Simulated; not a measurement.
**CuSn (Sorosite): band structure with PBEsol**

The system is CuSn (Sorosite).

```xyz
4
Lattice="4.1900 0.0000 0.0000 -2.0950 3.6286 0.0000 0.0000 0.0000 5.0860" Properties=species:S:1:pos:R:3 pbc="T T T"
Sn    2.0950    1.2095    3.8145
Sn    0.0000    2.4191    1.2715
Cu    0.0000    0.0000    2.5430
Cu    0.0000    0.0000    0.0000
```

```yaml
Program: an electronic-structure code
Task: band structure
Functional: PBEsol
Potentials_or_basis: built-in PAW earlier set
Cutoff: "700 eV (not typed: the program's choice for these potentials)"
k_mesh: 7 × 7 × 5
Occupations: fermi-dirac, width 0.05 eV
Spin: no spin polarisation
Path: "[[\"G\", \"M\", \"K\", \"G\", \"A\", \"L\", \"H\", \"A\"], [\"L\", \"M\"], [\"K\", \"H\"]]"
Points_for_each_segment_of_the_path: 14
```

```yaml
Pressure: -4.4 GPa
Band_gap_on_the_k_mesh: none (metal or under the smearing width)
```

Stress tensor (GPa, compression positive):
```
-4.59  0.00  0.00
 0.00 -4.59  0.00
 0.00  0.00 -3.99
```

Levels at the corners of the path, in eV from the Fermi level:
| point | band 39 | band 40 | band 41 | band 42 | band 43 | band 44 |
| --- | --- | --- | --- | --- | --- | --- |
| Γ | -1.16 | 1.21 | 1.21 | 2.35 | 2.35 | 3.43 |
| M | -1.87 | -1.57 | -1.43 | -0.99 | 0.97 | 3.18 |
| K | -2.58 | -0.79 | -0.01 | -0.01 | 1.04 | 1.04 |
| Γ | -1.16 | 1.21 | 1.21 | 2.35 | 2.35 | 3.43 |
| A | 1.79 | 1.79 | 2.32 | 2.32 | 2.32 | 2.32 |
| L | -2.77 | -2.77 | 0.42 | 0.42 | 1.71 | 1.71 |
| H | -2.51 | -2.51 | -2.15 | -2.15 | 5.56 | 5.56 |
| A | 1.79 | 1.79 | 2.32 | 2.32 | 2.32 | 2.32 |
| L | -2.77 | -2.77 | 0.42 | 0.42 | 1.71 | 1.71 |
| M | -1.87 | -1.57 | -1.43 | -0.99 | 0.97 | 3.18 |
| K | -2.58 | -0.79 | -0.01 | -0.01 | 1.04 | 1.04 |
| H | -2.51 | -2.51 | -2.15 | -2.15 | 5.56 | 5.56 |

Run time: 33 s on 2 threads of Intel(R) Xeon(R) Platinum 8259CL CPU @ 2.50GHz (Skylake/Cascade Lake) (shared host), peak memory 0.82 GiB.

Caveat: spin-orbit coupling is left out, which moves the levels of the heavy elements; the PAW data sets come from PBE, with cores solved anew for the run's functional, which leaves a small shift of forces and pressure.
